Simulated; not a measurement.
**CH₄AlClFN: one molecule under many settings**

How do the results and run time of CH₄AlClFN respond when the settings are drawn wide?

Method: the settings change from run to run; program: unnamed code, Gaussian basis.

## (1) The geometry

The geometry comes from an earlier relaxation with PBE0-D4 in a triple-zeta def2 set; it is a stationary point, not always the lowest conformer.

SMILES `C[NH][Al]([F])[Cl]`, 9 atoms, charge 0, spin multiplicity 1.

Atoms are counted from 1 here; the program's logs count them from 0.

Bond lengths: C1–N2 1.450 Å, C1–H6 1.096 Å, C1–H7 1.092 Å, C1–H8 1.096 Å, N2–Al3 1.748 Å, N2–H9 1.009 Å, Al3–F4 1.642 Å, Al3–Cl5 2.081 Å. Angles: N2–C1–H6 112.0°, N2–C1–H7 109.9°, N2–C1–H8 112.0°, H6–C1–H7 107.3°, H6–C1–H8 107.9°, H7–C1–H8 107.3°, C1–N2–Al3 128.2°, C1–N2–H9 112.6°, Al3–N2–H9 119.2°, N2–Al3–F4 119.7°, N2–Al3–Cl5 121.0°, F4–Al3–Cl5 119.3°.

## (2) revPBE0/6-31G*

Options: coordinates scaled by 1.05, D4 dispersion.

Input file in.yaml:

```yaml
crystal:
  periodic: [false, false, false]
  atoms:
    - {symbol: C, position_ang: [-1.226762, -0.518926, -0.409915]}
    - {symbol: N, position_ang: [0.183571, 0.039859, -0.542210]}
    - {symbol: Al, position_ang: [1.328705, 0.557936, 0.794632]}
    - {symbol: F, position_ang: [0.831148, 0.432581, 2.440914]}
    - {symbol: Cl, position_ang: [3.318463, 1.333750, 0.334687]}
    - {symbol: H, position_ang: [-1.315693, -1.575593, -0.855702]}
    - {symbol: H, position_ang: [-1.517089, -0.589716, 0.696706]}
    - {symbol: H, position_ang: [-2.006588, 0.150503, -0.926607]}
    - {symbol: H, position_ang: [0.497169, 0.120991, -1.550459]}
basis:
  gaussian: {orbitals: "6-31G*"}
hamiltonian: {xc: {name: revPBE0}, dispersion: d4}
output: {forces: true}
```

On the command line:

```console
$ dft run in.yaml --threads 4 --pin off --events-out ev --progress --plain --max-ram 10444MiB
```

The program printed, shortened:

```text
Functional definition: revPBE0
  name "revPBE0"
  cite "Zhang & Yang, Phys. Rev. Lett. 80, 890 (1998) doi:10.1103/PhysRevLett.80.890"
  cite "Adamo & Barone, J. Chem. Phys. 110, 6158 (1999) doi:10.1063/1.478522"
  cite "Perdew, Burke & Ernzerhof, Phys. Rev. Lett. 77, 3865 (1996) doi:10.1103/PhysRevLett.77.3865"
[...]
864 factors; integrals over basis functions are off by at most 7.0e-4 eV
[...]
mean field -24426.05576054 eV, -897.6409926245 hartree, gradient 2.4e-5 eV, S^2 0.000000; 0 other end points of the search recorded, 0 dependent functions left out
[...]
reference -24426.05579975 eV, -897.6409940656 hartree; 28, 28 occupied and 63, 63 virtual orbitals, 864 factors
Total energy: -24426.45328913 eV, -897.6556015309 hartree
Atom 0 at    -1.226762    -0.518926    -0.409915 Å, force     0.118136     0.050540     0.091008 eV/Å
Atom 1 at     0.183571     0.039859    -0.542210 Å, force    -0.194504    -0.093207    -0.349625 eV/Å
Atom 2 at     1.328705     0.557936     0.794632 Å, force    -0.602402    -0.223730     0.371469 eV/Å
Atom 3 at     0.831148     0.432581     2.440914 Å, force     0.596887     0.155080    -1.860527 eV/Å
Atom 4 at     3.318463     1.333750     0.334687 Å, force    -1.211660    -0.473581     0.255478 eV/Å
Atom 5 at    -1.315693    -1.575593    -0.855702 Å, force     0.232259     1.439534     0.572737 eV/Å
Atom 6 at    -1.517089    -0.589716     0.696706 Å, force     0.523218     0.148314    -1.499018 eV/Å
Atom 7 at    -2.006588     0.150503    -0.926607 Å, force     1.143942    -0.837954     0.665879 eV/Å
Atom 8 at     0.497169     0.120991    -1.550459 Å, force    -0.605876    -0.164997     1.752598 eV/Å
Dipole moment:    -0.420981    -0.186837    -0.408469 e Å
```

Run time: 1 s. Hardware: 4 threads of Arm Neoverse V2, shared host.

Largest force 1.960 eV/Å, dipole 2.96 D.

## (3) MP2/cc-pVTZ-DK

Set apart from the defaults: finite nuclei.

Input file in.yaml:

```yaml
crystal:
  periodic: [false, false, false]
  atoms:
    - {symbol: C, position_ang: [-1.168344, -0.494215, -0.390395]}
    - {symbol: N, position_ang: [0.174829, 0.037961, -0.516391]}
    - {symbol: Al, position_ang: [1.265433, 0.531367, 0.756792]}
    - {symbol: F, position_ang: [0.791570, 0.411982, 2.324680]}
    - {symbol: Cl, position_ang: [3.160441, 1.270238, 0.318750]}
    - {symbol: H, position_ang: [-1.253041, -1.500565, -0.814955]}
    - {symbol: H, position_ang: [-1.444846, -0.561634, 0.663529]}
    - {symbol: H, position_ang: [-1.911037, 0.143337, -0.882483]}
    - {symbol: H, position_ang: [0.473494, 0.115230, -1.476627]}
basis:
  gaussian: {orbitals: cc-pVTZ-DK, nuclear_model: gaussian}
hamiltonian: {xc: {name: HF}}
correlation: {method: mp2}
```

The command is unchanged.

The program printed:

```text
Functional definition: HF
  name "HF"
  cite "Fock, Z. Phys. 61, 126 (1930) doi:10.1007/BF01340294"
  parent pbe
  exchange = exact_x
  correlation = 0
1257 factors; integrals over basis functions are off by at most 1.1e-3 eV
mean field evaluation 1: about -24425.6335 eV, gradient 4.4e1 eV
mean field evaluation 2: about -24425.7998 eV, gradient 4.4e1 eV
mean field evaluation 4: about -24429.5143 eV, gradient 3.0e0 eV
mean field evaluation 8: about -24429.5620 eV, gradient 2.4e-1 eV
mean field -24429.56238158 eV, -897.7698585711 hartree, gradient 3.4e-6 eV, S^2 0.000000; 0 other end points of the search recorded, 0 dependent functions left out
13 core orbitals not correlated: weight in the atoms' cores, before any rotation towards them, 1.000 or more for the frozen orbitals, at most 0.000 for the correlated occupied ones
reference -24429.56238158 eV, -897.7698585711 hartree; 15, 15 occupied and 186, 186 virtual orbitals, 1257 factors
second order -24.46941746 eV of doubles, -0.00000000 eV of singles
Total energy: -24454.03179904 eV, -898.6690930766 hartree
Relativity: scalar
```

It took 1.7 s on 4 threads of Arm Neoverse V2, shared host.

## (4) wB97X/pcseg-2

This run has unrestricted orbitals.

Changes to in.yaml since step 3:

```diff
@@ -13,4 +13,5 @@
 basis:
-  gaussian: {orbitals: cc-pVTZ-DK, nuclear_model: gaussian}
-hamiltonian: {xc: {name: HF}}
-correlation: {method: mp2}
+  gaussian: {orbitals: pcseg-2}
+magnetization: {spin_polarized: true, initial_magnetization: 0}
+hamiltonian: {xc: {name: wB97X}}
+output: {forces: true}
```

Launched as before.

The program printed, shortened:

```text
Functional definition: wB97X
  name "wB97X"
  cite "Chai & Head-Gordon, J. Chem. Phys. 128, 084106 (2008) doi:10.1063/1.2834918"
  cite "Becke, J. Chem. Phys. 107, 8554 (1997) doi:10.1063/1.475007"
[...]
  # The coefficients of nought are those of the uniform gas.
[...]
      + exact_x_lr(omega)
[...]
      + integral(e_c_pw_opposite_spin*poly(b97_u_opposite, 1, cos1, cos2, cos3, cos4))
1208 factors; their error is unknown
257 factors; integrals over basis functions are off by at most 5.9e-5 eV
[...]
mean field -24435.48177665 eV, -897.9873923274 hartree, gradient 4.3e-5 eV, S^2 0.000000; 0 other end points of the search recorded, 0 dependent functions left out
[...]
reference -24435.48173266 eV, -897.9873907109 hartree; 28, 28 occupied and 186, 186 virtual orbitals, 1208 factors
Total energy: -24435.48173266 eV, -897.9873907109 hartree
Atom 0 at    -1.168344    -0.494215    -0.390395 Å, force    -0.243757    -0.098061    -0.008262 eV/Å
Atom 1 at     0.174829     0.037961    -0.516391 Å, force     0.253523     0.099094    -0.054120 eV/Å
Atom 2 at     1.265433     0.531367     0.756792 Å, force     0.050719     0.016416    -0.096569 eV/Å
Atom 3 at     0.791570     0.411982     2.324680 Å, force     0.004625     0.001702     0.006876 eV/Å
Atom 4 at     3.160441     1.270238     0.318750 Å, force    -0.114515    -0.044147     0.038393 eV/Å
Atom 5 at    -1.253041    -1.500565    -0.814955 Å, force     0.014418     0.089540     0.042320 eV/Å
Atom 6 at    -1.444846    -0.561634     0.663529 Å, force     0.012372     0.002971    -0.057577 eV/Å
Atom 7 at    -1.911037     0.143337    -0.882483 Å, force     0.071338    -0.051784     0.047662 eV/Å
Atom 8 at     0.473494     0.115230    -1.476627 Å, force    -0.048724    -0.015731     0.081276 eV/Å
Dipole moment:    -0.328157    -0.149260    -0.399703 e Å
```

It took 9.5 s on 4 threads of Arm Neoverse V2, shared host; peak memory 0.89 GiB.

Largest force 0.278 eV/Å, dipole 2.59 D, ⟨S²⟩ 0.000.

## (5) wB97X-V/def2-SVPD

Changes to in.yaml since step 4:

```diff
@@ -13,5 +13,4 @@
 basis:
-  gaussian: {orbitals: pcseg-2}
-magnetization: {spin_polarized: true, initial_magnetization: 0}
-hamiltonian: {xc: {name: wB97X}}
+  gaussian: {orbitals: def2-SVPD}
+hamiltonian: {xc: {name: wB97X-V}}
 output: {forces: true}
```

Same command.

The program printed, shortened:

```text
Functional definition: wB97X-V
  name "wB97X-V"
  cite "Mardirossian & Head-Gordon, Phys. Chem. Chem. Phys. 16, 9904 (2014) doi:10.1039/C3CP54374A"
  cite "Becke, J. Chem. Phys. 107, 8554 (1997) doi:10.1063/1.475007"
  cite "Vydrov & Van Voorhis, J. Chem. Phys. 133, 244103 (2010) doi:10.1063/1.3521275"
[...]
      + integral(e_c_pw_opposite_spin*poly(b97_u_opposite, cos0, cos1)) + vv10(b, c)
1299 factors; their error is unknown
504 factors; integrals over basis functions are off by at most 2.1e-5 eV
[...]
mean field -24419.58926653 eV, -897.4033533530 hartree, gradient 3.3e-5 eV, S^2 0.000000; 0 other end points of the search recorded, 0 dependent functions left out
[...]
reference -24419.58926409 eV, -897.4033532634 hartree; 28, 28 occupied and 118, 118 virtual orbitals, 1299 factors
Total energy: -24419.58926409 eV, -897.4033532634 hartree
Atom 0 at    -1.168344    -0.494215    -0.390395 Å, force    -0.046738    -0.018152     0.016832 eV/Å
Atom 1 at     0.174829     0.037961    -0.516391 Å, force    -0.016063    -0.009905    -0.078125 eV/Å
Atom 2 at     1.265433     0.531367     0.756792 Å, force     0.238874     0.068136    -0.621038 eV/Å
Atom 3 at     0.791570     0.411982     2.324680 Å, force    -0.278062    -0.069889     0.934637 eV/Å
Atom 4 at     3.160441     1.270238     0.318750 Å, force     0.264315     0.103561    -0.049672 eV/Å
Atom 5 at    -1.253041    -1.500565    -0.814955 Å, force    -0.015716    -0.246403    -0.108547 eV/Å
Atom 6 at    -1.444846    -0.561634     0.663529 Å, force    -0.077760    -0.018884     0.287907 eV/Å
Atom 7 at    -1.911037     0.143337    -0.882483 Å, force    -0.177730     0.159138    -0.125661 eV/Å
Atom 8 at     0.473494     0.115230    -1.476627 Å, force     0.108881     0.032397    -0.256334 eV/Å
Dipole moment:    -0.313867    -0.143622    -0.401692 e Å
```

Run time: 5.5 s. Hardware: 4 threads of Arm Neoverse V2, shared host; peak memory 0.52 GiB.

Largest force 0.978 eV/Å, dipole 2.54 D.

## (6) PBE0/aug-cc-pVDZ

This run has density fitting with cc-pVTZ-jkfit, high accuracy.

Changes to in.yaml since step 5:

```diff
@@ -13,4 +13,5 @@
 basis:
-  gaussian: {orbitals: def2-SVPD}
-hamiltonian: {xc: {name: wB97X-V}}
+  gaussian: {orbitals: aug-cc-pVDZ, fitting: {mean_field: cc-pVTZ-jkfit}}
+hamiltonian: {xc: {name: PBE0}}
+accuracy: high
 output: {forces: true}
```

Same command.

The program printed, shortened:

```text
Functional definition: PBE0
  name "PBE0"
  cite "Adamo & Barone, J. Chem. Phys. 110, 6158 (1999) doi:10.1063/1.478522"
  cite "Perdew, Burke & Ernzerhof, Phys. Rev. Lett. 77, 3865 (1996) doi:10.1103/PhysRevLett.77.3865"
  parent pbe
[...]
599 factors; integrals over basis functions are off by at most 3.6e-1 eV
[...]
mean field -24421.34813114 eV, -897.4679904352 hartree, gradient 5.1e-8 eV, S^2 0.000000; 0 other end points of the search recorded, 0 dependent functions left out
[...]
reference -24421.34813775 eV, -897.4679906781 hartree; 28, 28 occupied and 131, 131 virtual orbitals, 599 factors
Total energy: -24421.34813775 eV, -897.4679906781 hartree
Atom 0 at    -1.168344    -0.494215    -0.390395 Å, force     0.082110     0.033420     0.016375 eV/Å
Atom 1 at     0.174829     0.037961    -0.516391 Å, force    -0.340084    -0.152552    -0.360612 eV/Å
Atom 2 at     1.265433     0.531367     0.756792 Å, force     0.138973     0.045580    -0.232995 eV/Å
Atom 3 at     0.791570     0.411982     2.324680 Å, force    -0.240704    -0.060537     0.809718 eV/Å
Atom 4 at     3.160441     1.270238     0.318750 Å, force     0.487491     0.190554    -0.101544 eV/Å
Atom 5 at    -1.253041    -1.500565    -0.814955 Å, force    -0.008085    -0.179835    -0.079513 eV/Å
Atom 6 at    -1.444846    -0.561634     0.663529 Å, force    -0.041752    -0.008243     0.195710 eV/Å
Atom 7 at    -1.911037     0.143337    -0.882483 Å, force    -0.127188     0.118430    -0.092316 eV/Å
Atom 8 at     0.473494     0.115230    -1.476627 Å, force     0.049239     0.013184    -0.154822 eV/Å
Dipole moment:    -0.308592    -0.141658    -0.404855 e Å
```

It took 3.2 s on 4 threads of Arm Neoverse V2, shared host.

Largest force 0.847 eV/Å, dipole 2.54 D.

(Continued in part 2 of 2.)
